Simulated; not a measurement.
# Ta3Ru: other elements on the same sites

What happens to the structure of Ta3Ru under Ta → V; Ru → Si? Each swap replaces an element on all its sites; cell and atoms are relaxed again.

Method: DFT PBEsol, scalar-relativistic, plane waves, PAW.

1 further run of the same task is left out (set aside as unsound or not needed). Runs told in other sessions of the task aren't counted.

## 1. The system as given

Symmetry: Fm-3m, No. 225, cubic system. The conventional cell has a = 6.392 Å, b = 6.392 Å, c = 6.392 Å, α = 90.00°, β = 90.00°, γ = 90.00°. Ta (site symmetry -43m) has 4 Ta at 2.77 Å and 4 Ru at 2.77 Å in its first shell of neighbours. Ta (site symmetry m-3m) has 8 Ta at 2.77 Å in its first shell of neighbours. Ru (site symmetry m-3m) is surrounded by 8 Ta at 2.77 Å.

Coordinates:

```
CELL_PARAMETERS angstrom
0.00000 3.19614 3.19614
3.19614 0.00000 3.19614
3.19614 3.19614 0.00000
ATOMIC_POSITIONS crystal
Ta 0.25000 0.25000 0.25000
Ta 0.75000 0.75000 0.75000
Ta 0.50000 0.50000 0.50000
Ru 0.00000 0.00000 0.00000
```

It goes back to an entry of the Materials Project, which need not be the stable form.

This cell was relaxed beforehand with the same method: volume 16.32 Å³/atom, gap on the mesh none (metal).

## 2. The substitution Ta → V

V3Ru starts from the relaxed positions of Ta3Ru, with all lengths scaled by 0.946, a guess from tabulated radii. Atoms that may carry a moment start with parallel spins.

## 3. Probe: one point at the start (V3Ru)

The input, input.yaml:

```yaml
crystal:
  lattice:
    - [0.0, 3.0224536923, 3.0224536923]
    - [3.0224536923, 0.0, 3.0224536923]
    - [3.0224536923, 3.0224536923, 0.0]
  atoms:
    - { symbol: V, position: [0.25, 0.25, 0.25], spin: 2.0 }
    - { symbol: V, position: [0.75, 0.75, 0.75], spin: 2.0 }
    - { symbol: V, position: [0.5, 0.5, 0.5], spin: 2.0 }
    - { symbol: Ru, position: [0.0, 0.0, 0.0] }
basis:
  ecutwfc: 420
kpoints:
  mp_grid: { grid: [6, 6, 6] }
hamiltonian:
  xc: pbesol
scf:
  occupations: { method: gaussian, width: 0.1 }
  lower_state_search: "off"
output:
  forces: true
  stress: true
  eigenvalues: true
  populations: true
magnetization:
  spin_polarized: true
```

Command:

```sh
dft run input.yaml --threads 1 --pin off --max-ram 2560MiB --backend cpu --events-out ev --progress --plain --runs-dir out
```

Standard output, shortened:

```text
[...]
SCF converged after 18 iterations
Magnetization: 0.0000 μB (27.5000 up, 27.5000 down)
Absolute magnetization: 0.0000 μB (∫|ρ↑−ρ↓|, with the PAW one-centre terms)
Spin contamination: 0.0000 ħ² per cell (⟨S²⟩ above its minimum at these occupations)
Per-site moments (μB) at R_I (Å): [(-5.33363299769794e-6, 1.0797276927087234), (-5.3336329977217595e-6, 1.0797276927087232), (2.164894814461686e-5, 1.0797276927087232), (4.078079904660256e-6, 1.0797276927087234)]
Free energy (F): -14473.327235 eV
[...]
E sigma→0 (E₀):  -14473.319070 eV
Entropy (-TS):   -0.016330 eV (-4.083 meV/atom)
Fermi energy:    17.827380 eV
[...]
--- Forces (eV/Å), atoms counted from 1 ---
  atom   1  V      0.00000000     0.00000000     0.00000000
  atom   2  V      0.00000000    -0.00000000    -0.00000000
  atom   3  V      0.00000000     0.00000000     0.00000000
  atom   4  Ru    -0.00000000     0.00000000     0.00000000
[...]
--- Stress (GPa, compression-positive) ---
      -14.674951       0.000000       0.000000
        0.000000     -14.674951      -0.000000
        0.000000      -0.000000     -14.674951
  P = ⅓ Tr σ = -14.6750 GPa (-146.750 kbar)
--- Band table (eV; the first three rows and the last of 32) ---
[...]
--- Löwdin populations: 4 sites ---
  site symbol       q [e]    m [muB]
     0      V     12.7388    -0.0000
     1      V     12.7388    -0.0000
     2      V     12.8177     0.0000
     3     Ru     16.1666     0.0000
  spilling = 0.009783 (of n_electrons = 55.000000)
```

Run time: 11 s. Hardware: 1 thread of Intel Xeon at 2.70GHz, shared host; peak memory 0.39 GiB.

By site:

```csv
atom,Löwdin electrons
V1,12.74
V2,12.74
V3,12.82
Ru4,16.17
```

The Löwdin counts miss 0.54 of the 55 electrons, which the atomic orbitals do not span, so they are no charges.

From the probe: pressure -14.7 GPa, largest force 0.00 eV/Å, gap on this mesh none (metal). Stress or forces are large, so a loose relaxation on a coarse mesh comes first.

## 4. Coarse relaxation (V3Ru)

The input, input.yaml:

```yaml
crystal:
  lattice:
    - [0.0, 3.0224536923, 3.0224536923]
    - [3.0224536923, 0.0, 3.0224536923]
    - [3.0224536923, 3.0224536923, 0.0]
  atoms:
    - { symbol: V, position: [0.25, 0.25, 0.25] }
    - { symbol: V, position: [0.75, 0.75, 0.75] }
    - { symbol: V, position: [0.5, 0.5, 0.5] }
    - { symbol: Ru, position: [0.0, 0.0, 0.0] }
basis:
  ecutwfc: 420
kpoints:
  mp_grid: { grid: [6, 6, 6] }
hamiltonian:
  xc: pbesol
scf:
  occupations: { method: gaussian, width: 0.1 }
output:
  forces: true
  stress: true
  eigenvalues: true
relax:
  adjacent_minimum: "off"
  f_tol: 0.05
  max_steps: 60
  cell: { stress_tol: 0.5 }
```

Command:

```sh
dft run input.yaml --threads 1 --pin off --max-ram 2560MiB --backend cpu --events-out ev --progress --plain --runs-dir out
```

Standard output:

```text
Warning: RAYON_NUM_THREADS=1 ignored (pool sized by the plan → 1); use --threads N
Engine: dft, x86_64-unknown-linux-gnu
Pseudopotentials: kind: paw
Pseudopotential: V, paw, valence charge 13, recommended cutoff 420 eV (normal), V.paw
Pseudopotential: Ru, paw, valence charge 16, recommended cutoff 420 eV (normal), Ru.paw
Functional definition: PBEsol
  exchange = pbesol_x
  correlation = pbesol_c
Crystal: 4 atoms, lattice volume = 55.222 Å³
Basis set: ecut = 420 eV, 1067 PW (Γ), exchange–correlation on 60×60×60 points (8 copies of the dense FFT grid, shifted against one another)
Bands: 33, of which v1, the nominal top of the filled ones, is band 28 counted from 1 (27 counted from 0)
Symmetry: 48 space group operations
Space group: Fm-3m (ITA 225), of the structure as read, at distance tolerance 3.8e-5 Å
k-points: 16 of 216
Non-local potential: V, projectors of the file, l = 0: 3, l = 1: 2, l = 2: 3, l = 3: 1
Non-local potential: Ru, projectors of the file, l = 0: 3, l = 1: 2, l = 2: 2, l = 3: 1
PAW form: soft (Blöchl's): semilocal exchange-correlation on the pseudo side does not see the compensation charge
PAW frozen core: V, regenerated for the run's functional, and the local potential with it (the file was generated under x = pbe(κ = 0.804, μ = 0.2195149727645171), c = pbe(β = 0.06672455060314922))
PAW frozen core: Ru, regenerated for the run's functional, and the local potential with it (the file was generated under x = pbe(κ = 0.804, μ = 0.2195149727645171), c = pbe(β = 0.06672455060314922))
PAW one-centre angular grid: V, 590 points (default); XC on 64 Gauss nodes
PAW one-centre angular grid: Ru, 590 points (default); XC on 64 Gauss nodes
Initial density: superposition of atomic densities (neutral atoms: chi_scale 0, normalization atom), corrected by the library's trained network
Initial wavefunctions: pseudopotential atomic-orbital guess
Functional: x = pbesol(κ = 0.804, μ = 0.12345679012345678), c = pbesol(β = 0.046)
SCF iter   1: F=—  HF=-14473.340227 eV  |F-HF|=—  |Δ(HF+E_count)|=         —  Δρ=1.10e-2  dr2=7.73e-2  ethr=1.77e-3  ⟨swp⟩=3.6  Hψ=1604  notcnv=0
preconditioner: auto → Kerker (q_TF=auto, 2.726 Å⁻¹)  [metal: Δε(μ)=0.098 eV  Ē_g=3.557 eV  σ=0.100 eV  W_gap=0.46  n_scr=14 (ndim 8)  ℏωp=24.0 eV  f_vac=0.000  D(μ)=3.11/eV (n_scr^D=26)]
SCF iter   2: F=—  HF=-14473.328491 eV  |F-HF|=—  |Δ(HF+E_count)|=   1.17e-2  Δρ=3.78e-3  dr2=8.15e-3  ethr=1.41e-4  ⟨swp⟩=2.9  Hψ=1039  notcnv=0  defer=14
SCF iter   3: F=—  HF=-14473.327193 eV  |F-HF|=—  |Δ(HF+E_count)|=   1.30e-3  Δρ=8.79e-4  dr2=1.96e-4  ethr=1.48e-5  ⟨swp⟩=2.0  Hψ=659  notcnv=0  defer=14
SCF iter   4: F=—  HF=-14473.327210 eV  |F-HF|=—  |Δ(HF+E_count)|=   1.70e-5  Δρ=2.66e-4  dr2=2.34e-5  ethr=3.57e-7  ⟨swp⟩=2.0  Hψ=937  notcnv=0  defer=14
SCF iter   5: F=—  HF=-14473.327235 eV  |F-HF|=—  |Δ(HF+E_count)|=   2.54e-5  Δρ=6.58e-5  dr2=2.42e-6  ethr=4.25e-8  ⟨swp⟩=2.0  Hψ=615  notcnv=0  defer=14
SCF iter   6: F=—  HF=-14473.327235 eV  |F-HF|=—  |Δ(HF+E_count)|=   1.41e-7  Δρ=1.94e-5  dr2=1.30e-7  ethr=4.40e-9  ⟨swp⟩=2.0  Hψ=671  notcnv=0  defer=14
SCF iter   7: F=-14473.327235 eV  HF=-14473.327235 eV  |F-HF|=3.36e-9  |Δ(HF+E_count)|=   6.00e-9  Δρ=5.01e-6  dr2=9.28e-9  ethr=1.82e-10  ⟨swp⟩=6.8  Hψ=1910  notcnv=0
SCF 1 converged in 7 iterations: F = -14473.327235 eV  dr2 = 9.28e-9
relax step   1: F+E_penalty+E_count = -14473.32723497 eV  Δ(F+E_penalty+E_count) = +0.000e0 eV  max|allowed force component| = 1.503e-17 eV/Å  Δτ_max = 0.0000 Å  P = -14.675 GPa  Ω = 55.222 Å³  (7 SCF iters, dr2 threshold 1.00e-7 eV, accepted)
Crystal: 4 atoms, lattice volume = 49.792 Å³
Basis set: ecut = 420 eV, 941 PW (Γ), exchange–correlation on 60×60×60 points (8 copies of the dense FFT grid, shifted against one another)
Initial density: handed on by an earlier stage of this run
Initial wavefunctions: those handed on with the density
iter 1 solved again at ethr=1.96e-3 eV; its pass at ethr=3.10e-3 eV (dr2=1.08e0 eV) is discarded
SCF iter   1: F=—  HF=-14473.573307 eV  |F-HF|=—  |Δ(HF+E_count)|=         —  Δρ=3.32e-2  dr2=1.08e0  ethr=1.96e-3  ⟨swp⟩=1.0  Hψ=2809  notcnv=0
preconditioner: auto → Kerker (q_TF=auto, 2.774 Å⁻¹)  [metal: Δε(μ)=0.018 eV  Ē_g=3.935 eV  σ=0.100 eV  W_gap=0.10  n_scr=14 (ndim 8)  ℏωp=25.2 eV  f_vac=0.000  D(μ)=3.77/eV (n_scr^D=50)]
SCF iter   2: F=—  HF=-14473.481738 eV  |F-HF|=—  |Δ(HF+E_count)|=   9.16e-2  Δρ=1.36e-2  dr2=1.85e-1  ethr=1.96e-3  ⟨swp⟩=2.2  Hψ=676  notcnv=0  defer=1
SCF iter   3: F=—  HF=-14473.464189 eV  |F-HF|=—  |Δ(HF+E_count)|=   1.75e-2  Δρ=2.46e-3  dr2=3.12e-3  ethr=3.37e-4  ⟨swp⟩=2.0  Hψ=748  notcnv=0  defer=1
SCF iter   4: F=—  HF=-14473.463650 eV  |F-HF|=—  |Δ(HF+E_count)|=   5.39e-4  Δρ=8.30e-4  dr2=3.95e-4  ethr=5.68e-6  ⟨swp⟩=2.0  Hψ=785  notcnv=0  defer=2
SCF iter   5: F=—  HF=-14473.463603 eV  |F-HF|=—  |Δ(HF+E_count)|=   4.65e-5  Δρ=1.55e-4  dr2=1.39e-5  ethr=7.19e-7  ⟨swp⟩=2.1  Hψ=627  notcnv=0  defer=2
SCF iter   6: F=—  HF=-14473.463604 eV  |F-HF|=—  |Δ(HF+E_count)|=   3.27e-7  Δρ=3.91e-5  dr2=8.97e-7  ethr=2.54e-8  ⟨swp⟩=2.1  Hψ=692  notcnv=0  defer=2
SCF iter   7: F=-14473.463604 eV  HF=-14473.463604 eV  |F-HF|=2.90e-9  |Δ(HF+E_count)|=   3.39e-8  Δρ=4.53e-6  dr2=7.90e-9  ethr=7.27e-10  ⟨swp⟩=6.4  Hψ=1929  notcnv=0
SCF 2 converged in 7 iterations: F = -14473.463604 eV  dr2 = 7.90e-9
relax step   2: F+E_penalty+E_count = -14473.46360375 eV  Δ(F+E_penalty+E_count) = -1.364e-1 eV  max|allowed force component| = 1.850e-16 eV/Å  Δτ_max = 0.0000 Å  P = +8.880 GPa  Ω = 49.792 Å³  energy of the carried Pulay correction = +2.148e-3 eV  (7 SCF iters, dr2 threshold 4.00e-7 eV, accepted)
Crystal: 4 atoms, lattice volume = 51.709 Å³
Basis set: ecut = 420 eV, 965 PW (Γ), exchange–correlation on 60×60×60 points (8 copies of the dense FFT grid, shifted against one another)
iter 1 solved again at ethr=2.89e-4 eV; its pass at ethr=3.10e-3 eV (dr2=1.59e-1 eV) is discarded
SCF iter   1: F=—  HF=-14473.525126 eV  |F-HF|=—  |Δ(HF+E_count)|=         —  Δρ=1.27e-2  dr2=1.67e-1  ethr=2.89e-4  ⟨swp⟩=1.0  Hψ=2525  notcnv=0
preconditioner: auto → Kerker (q_TF=auto, 2.757 Å⁻¹)  [metal: Δε(μ)=0.034 eV  Ē_g=3.816 eV  σ=0.100 eV  W_gap=0.19  n_scr=14 (ndim 8)  ℏωp=24.8 eV  f_vac=0.000  D(μ)=3.24/eV (n_scr^D=26)]
SCF iter   2: F=—  HF=-14473.511184 eV  |F-HF|=—  |Δ(HF+E_count)|=   1.39e-2  Δρ=5.06e-3  dr2=2.72e-2  ethr=2.89e-4  ⟨swp⟩=1.2  Hψ=539  notcnv=0
SCF iter   3: F=—  HF=-14473.508607 eV  |F-HF|=—  |Δ(HF+E_count)|=   2.58e-3  Δρ=9.83e-4  dr2=6.09e-4  ethr=4.95e-5  ⟨swp⟩=1.9  Hψ=571  notcnv=0
SCF iter   4: F=—  HF=-14473.508518 eV  |F-HF|=—  |Δ(HF+E_count)|=   8.96e-5  Δρ=2.85e-4  dr2=4.17e-5  ethr=1.11e-6  ⟨swp⟩=2.3  Hψ=941  notcnv=0
SCF iter   5: F=—  HF=-14473.508504 eV  |F-HF|=—  |Δ(HF+E_count)|=   1.38e-5  Δρ=6.43e-5  dr2=2.47e-6  ethr=7.58e-8  ⟨swp⟩=2.4  Hψ=806  notcnv=0
SCF iter   6: F=-14473.508504 eV  HF=-14473.508504 eV  |F-HF|=1.05e-8  |Δ(HF+E_count)|=   1.11e-7  Δρ=8.74e-6  dr2=2.83e-8  ethr=7.27e-10  ⟨swp⟩=5.9  Hψ=2227  notcnv=0
SCF 3 converged in 6 iterations: F = -14473.508504 eV  dr2 = 2.83e-8
relax step   3: F+E_penalty+E_count = -14473.50850362 eV  Δ(F+E_penalty+E_count) = -4.490e-2 eV  max|allowed force component| = 2.059e-16 eV/Å  Δτ_max = 0.0000 Å  P = -0.928 GPa  Ω = 51.709 Å³  energy of the carried Pulay correction = +1.365e-3 eV  (6 SCF iters, dr2 threshold 4.00e-7 eV, accepted)
Crystal: 4 atoms, lattice volume = 51.512 Å³
iter 1 solved again at ethr=3.05e-6 eV; its pass at ethr=3.10e-3 eV (dr2=1.68e-3 eV) is discarded
SCF iter   1: F=—  HF=-14473.509312 eV  |F-HF|=—  |Δ(HF+E_count)|=         —  Δρ=1.26e-3  dr2=1.64e-3  ethr=3.05e-6  ⟨swp⟩=2.0  Hψ=2024  notcnv=0
preconditioner: auto → Kerker (q_TF=auto, 2.758 Å⁻¹)  [metal: Δε(μ)=0.037 eV  Ē_g=3.816 eV  σ=0.100 eV  W_gap=0.20  n_scr=14 (ndim 8)  ℏωp=24.8 eV  f_vac=0.000  D(μ)=3.41/eV (n_scr^D=26)]
SCF iter   2: F=—  HF=-14473.509179 eV  |F-HF|=—  |Δ(HF+E_count)|=   1.33e-4  Δρ=5.06e-4  dr2=2.70e-4  ethr=2.97e-6  ⟨swp⟩=1.2  Hψ=531  notcnv=0
SCF iter   3: F=—  HF=-14473.509159 eV  |F-HF|=—  |Δ(HF+E_count)|=   2.01e-5  Δρ=9.62e-5  dr2=5.55e-6  ethr=4.91e-7  ⟨swp⟩=2.0  Hψ=581  notcnv=0
SCF iter   4: F=—  HF=-14473.509158 eV  |F-HF|=—  |Δ(HF+E_count)|=   7.73e-7  Δρ=2.94e-5  dr2=4.81e-7  ethr=1.01e-8  ⟨swp⟩=2.1  Hψ=853  notcnv=0
iter 5 did not close the SCF: its close was put off for the readings that it lacked (scf_convergence_deferred on its scf_iter line)
SCF iter   5: F=-14473.509158 eV  HF=-14473.509158 eV  |F-HF|=9.93e-9  |Δ(HF+E_count)|=   6.43e-8  Δρ=5.75e-6  dr2=1.87e-8  ethr=8.75e-10  ⟨swp⟩=2.1  Hψ=662  notcnv=0
SCF iter   6: F=-14473.509158 eV  HF=-14473.509158 eV  |F-HF|=2.31e-10  |Δ(HF+E_count)|=  6.93e-10  Δρ=9.31e-7  dr2=4.06e-10  ethr=3.40e-11  ⟨swp⟩=2.1  Hψ=1652  notcnv=0
SCF 4 converged in 6 iterations: F = -14473.509158 eV  dr2 = 4.06e-10
relax step   4: F+E_penalty+E_count = -14473.50915816 eV  Δ(F+E_penalty+E_count) = -6.545e-4 eV  max|allowed force component| = 1.793e-16 eV/Å  Δτ_max = 0.0000 Å  P = -0.009 GPa  Ω = 51.512 Å³  energy of the carried Pulay correction = +1.444e-3 eV  (6 SCF iters, dr2 threshold 4.00e-7 eV, accepted)
Initial wavefunctions: pseudopotential atomic-orbital guess (no wavefunctions were taken with the density)
iter 1 solved again at ethr=1.06e-7 eV; its pass at ethr=3.10e-3 eV (dr2=5.84e-5 eV) is discarded
SCF iter   1: F=—  HF=-14473.507718 eV  |F-HF|=—  |Δ(HF+E_count)|=         —  Δρ=1.38e-4  dr2=1.39e-6  ethr=1.06e-7  ⟨swp⟩=3.0  Hψ=2974  notcnv=0
preconditioner: auto → Kerker (q_TF=auto, 2.758 Å⁻¹)  [metal: Δε(μ)=0.037 eV  Ē_g=3.817 eV  σ=0.100 eV  W_gap=0.21  n_scr=14 (ndim 8)  ℏωp=24.8 eV  f_vac=0.000  D(μ)=3.39/eV (n_scr^D=26)]
SCF iter   2: F=—  HF=-14473.507709 eV  |F-HF|=—  |Δ(HF+E_count)|=   9.48e-6  Δρ=7.40e-5  dr2=4.98e-7  ethr=2.53e-9  ⟨swp⟩=2.0  Hψ=965  notcnv=0
SCF iter   3: F=—  HF=-14473.507709 eV  |F-HF|=—  |Δ(HF+E_count)|=   2.06e-7  Δρ=1.08e-5  dr2=9.98e-9  ethr=9.05e-10  ⟨swp⟩=2.6  Hψ=956  notcnv=0
iter 4 did not close the SCF: its close was put off for the readings that it lacked (scf_convergence_deferred on its scf_iter line)
SCF iter   4: F=-14473.507709 eV  HF=-14473.507709 eV  |F-HF|=7.48e-10  |Δ(HF+E_count)|=   1.80e-9  Δρ=1.56e-6  dr2=5.98e-10  ethr=1.81e-11  ⟨swp⟩=2.0  Hψ=969  notcnv=0
iter 5 did not close the SCF: its close was put off for the readings that it lacked (scf_convergence_deferred on its scf_iter line)
SCF iter   5: F=-14473.507709 eV  HF=-14473.507709 eV  |F-HF|=1.31e-10  |Δ(HF+E_count)|=   1.05e-9  Δρ=6.55e-7  dr2=1.93e-10  ethr=1.09e-12  ⟨swp⟩=2.0  Hψ=953  notcnv=0
SCF iter   6: F=-14473.507709 eV  HF=-14473.507709 eV  |F-HF|=7.28e-12  |Δ(HF+E_count)|=  9.09e-12  Δρ=1.48e-7  dr2=1.23e-11  ethr=1.00e-12  ⟨swp⟩=2.0  Hψ=1541  notcnv=0
SCF 5 converged in 6 iterations: F = -14473.507709 eV  dr2 = 1.23e-11
relax step   5: F+E_penalty+E_count = -14473.50770917 eV  Δ(F+E_penalty+E_count) = +1.449e-3 eV  max|allowed force component| = 2.105e-16 eV/Å  Δτ_max = 0.0000 Å  P = -0.001 GPa  Ω = 51.512 Å³  stress off target by 1.13e-3 GPa  SCF on the basis re-selected at this cell (its energy is not comparable with the rows above)  (6 SCF iters)
basis re-selected at this cell: Δ(F+E_penalty+E_count) = +1.449e-3 eV, ΔP = +0.008 GPa vs the last step (what re-selecting the basis moved, of the pressure what is left beyond the Pulay correction that the steps carried, after the strain that the cell walked since its last selection, with what the two solves' SCF thresholds leave and, on support functions, any second-order correction that the steps lacked; it is no measure of the basis error at this ecutwfc). This SCF's stress stands 1.13e-3 GPa from its target on what of the cell is left free (relax.cell.stress_tol is 5.00e-1 GPa) and its largest allowed force component is 2.10e-16 eV/Å (relax.f_tol is 5.00e-2 eV/Å): within both
SCF converged after 6 iterations
Free energy (F): -14473.507709 eV
Harris-Foulkes:  -14473.507709 eV  (|F-HF|=7.28e-12)
Internal energy: -14473.490742 eV  (E = F + TS)
E sigma→0 (E₀):  -14473.499226 eV
Entropy (-TS):   -0.016967 eV (-4.242 meV/atom)
Fermi energy:    19.356651 eV
--- Per-component energies (eV) ---
  E_band       = -452.368410
  E_kinetic    = 1527.436287
  E_local      = -3827.758781  (includes V_loc(G=0)·N_el)
  E_nonlocal   = 211.135027
  E_hartree    = 1593.695897
  E_xc         = -580.313448
  E_vxc        = -736.464958  (∫ρ·V_xc dr)
  E_paw        = -6658.352292  (= ΣΔE_a)
  E_vpaw       = -814.108393  (= ΣTr[D̂ρ^β])
  E_aug_tail   = 0.000651  (compensation charges beyond the density's cutoff)
  E_ewald      = -6740.036416
  E_core_change = 0.702333  (= ΣΔE_core)
  E_smearing   = -0.016967  (= −TS)
  E_closure    = -0.000000  (closes the sum)
  Σ components = -14473.507709   (vs F -14473.507709, Δ=0.00e0)
--- Forces (eV/Å), atoms counted from 1 ---
  atom   1  V      0.00000000     0.00000000     0.00000000
  atom   2  V     -0.00000000    -0.00000000    -0.00000000
  atom   3  V      0.00000000    -0.00000000     0.00000000
  atom   4  Ru    -0.00000000     0.00000000     0.00000000
  max |Σ_I F_I| component: 9.25e-18 eV/Å
--- Stress (GPa, compression-positive) ---
       -0.001129       0.000000      -0.000000
        0.000000      -0.001129      -0.000000
        0.000000       0.000000      -0.001129
  P = ⅓ Tr σ = -0.0011 GPa (-0.011 kbar)
--- Band table (eV; the first three rows and the last of 16) ---
  k-point 0: bands = ["-53.4256", "-44.4075", "-44.3099", "-43.8856", "-23.4688", "-23.4688", "-23.4688", "-18.4058", "-18.4058", "-18.4058", "-18.3712", "-18.3712", "-18.3712", "-17.7805", "-17.7805", "-17.7805", "12.0618", "14.7498", "14.7498", "16.2245", "16.2245", "16.2245", "17.8057", "17.8057", "17.8057", "19.0980", "19.0980", "19.0980", "20.6057", "20.6057", "21.8714", "21.8714", "21.8957"]
  k-point 1: bands = ["-53.4253", "-44.3974", "-44.3139", "-43.8929", "-23.4704", "-23.4704", "-23.4687", "-18.4668", "-18.4423", "-18.4423", "-18.3381", "-18.3381", "-18.2859", "-17.8065", "-17.7750", "-17.7750", "12.5055", "14.9940", "14.9940", "16.0135", "16.2277", "16.2277", "17.7145", "17.8179", "17.8179", "18.9397", "18.9397", "19.4022", "20.5798", "20.5798", "21.6194", "21.7764", "21.7764"]
  k-point 2: bands = ["-53.4247", "-44.3730", "-44.3252", "-43.9084", "-23.4737", "-23.4737", "-23.4679", "-18.4802", "-18.4802", "-18.4585", "-18.3071", "-18.3071", "-18.2856", "-17.8187", "-17.7640", "-17.7640", "13.6804", "15.5930", "15.5930", "15.9179", "16.3031", "16.3031", "17.0189", "17.7432", "17.7432", "18.4635", "18.4635", "19.3818", "20.5474", "20.6658", "20.6658", "21.5022", "21.5022"]
  k-point 15: bands = ["-53.4240", "-44.3453", "-44.3348", "-43.9291", "-23.4844", "-23.4787", "-23.4641", "-18.6149", "-18.5078", "-18.4019", "-18.3442", "-18.2224", "-18.2118", "-17.8517", "-17.7600", "-17.7309", "14.8887", "14.8990", "15.5853", "15.7032", "16.5654", "16.7522", "17.1776", "18.1709", "18.4659", "18.6843", "19.1995", "19.3434", "19.9900", "20.0213", "20.7821", "20.7833", "21.7023"]
--- Relaxed structure (4 steps of the walk, 4 accepted, 1 SCFs on fresh bases) ---
  F+E_penalty+E_count = -14473.50770917 eV   max|allowed force component| = 2.105e-16 eV/Å   (the final SCF, on the basis selected at the relaxed cell)
  cell:  # Å, volume = 51.5124 Å³
    - [1.872549223182441e-33, 2.953208082954312, 2.953208082954312]
    - [2.953208082954312, 1.2738430071305855e-33, 2.953208082954312]
    - [2.953208082954312, 2.953208082954312, 2.8661467685037696e-34]
  atoms:
    - { symbol: V, position: [0.25, 0.25, 0.25] }
    - { symbol: V, position: [0.7499999999999998, 0.7499999999999998, 0.7499999999999998] }
    - { symbol: V, position: [0.5, 0.5, 0.5] }
    - { symbol: Ru, position: [5.234766884010655e-34, -8.266895199993844e-34, -8.244493376343128e-34] }
```

It took 11 s on 1 thread of Intel Xeon at 2.70GHz, shared host; peak memory 0.38 GiB.

Relaxation path:

```csv
step,energy from step 1 (eV/cell),largest force component (eV/Å),pressure (GPa),volume (Å³)
1,0.0000,0.0000,-14.67,55.22
2,-0.1364,0.0000,8.88,49.79
3,-0.1813,0.0000,-0.93,51.71
4,-0.1819,0.0000,-0.01,51.51
5,-0.1805,0.0000,0.00,51.51
```

Step 1 is the start. Step 5 repeats the geometry before it on a plane-wave basis chosen anew for that cell, so its energy need not be comparable with the rows above.

Lengths and angles in the start's conventional setting:

|  | before | after | change |
| --- | --- | --- | --- |
| a (Å) | 6.045 | 5.906 | -2.3 % |
| b (Å) | 6.045 | 5.906 | -2.3 % |
| c (Å) | 6.045 | 5.906 | -2.3 % |
| volume (Å³/atom) | 13.81 | 12.88 | -6.7 % |
| shortest distance (Å) | 2.618 | 2.558 | -2.3 % |
| space group (0.01 Å) | Fm-3m | Fm-3m | same |

The run keeps the 48 symmetry operations of the start, so it could not have lowered the symmetry.

(Part 1 of 3 ends here.)
